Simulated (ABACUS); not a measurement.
The system is HfB.

```
CELL_PARAMETERS angstrom
0.00000 2.31000 2.31000
2.31000 0.00000 2.31000
2.31000 2.31000 0.00000
ATOMIC_POSITIONS crystal
Hf 0.50000 0.50000 0.50000
B 0.00000 0.00000 0.00000
```

Base run:

| Quantity | Value |
| --- | --- |
| Program | ABACUS 3.10.1 |
| Functional | PBE |
| Potentials or basis | PseudoDojo NC SR 0.4.1 PBE standard |
| Cutoff | 1034 eV |
| Density cutoff | 4136 eV |
| Basis | plane waves |
| k mesh | 10 × 10 × 10 |
| Occupations | fermi-dirac, width 0.05 eV |
| Spin | no spin polarisation |

Its results: band gap on the k mesh none (metal or under the smearing width); pressure 30.7 GPa.

The run is repeated on the same cell with these changes: cutoff from 1034 eV to 1361 eV; density cutoff from 4136 eV to 5442 eV; basis from plane waves to DZP LCAO (the cutoffs set its grid). What comes out?

Band gap on the k mesh none (metal or under the smearing width); pressure 31.5 GPa.

Caveats: the pressure on the cell as given is tens of GPa; the atomic orbitals were generated for these runs and aren't a published set (some runs); the basis of atomic orbitals isn't converged, which shifts pressures, moduli and gaps (some runs).

Not every run made on this cell is shown here.

Run times: of two timed runs behind this (PBE single point; inputs of 2 atoms), the shorter took 5.7 s of wall time and the longer 7.3 s, on 4 MPI ranks of AMD EPYC 7B13 (Zen 3) or Intel Xeon Platinum 8488C (Sapphire Rapids). Launch command: `OMP_NUM_THREADS=1 mpirun -np 4 abacus > log`. The hosts were shared with other jobs.
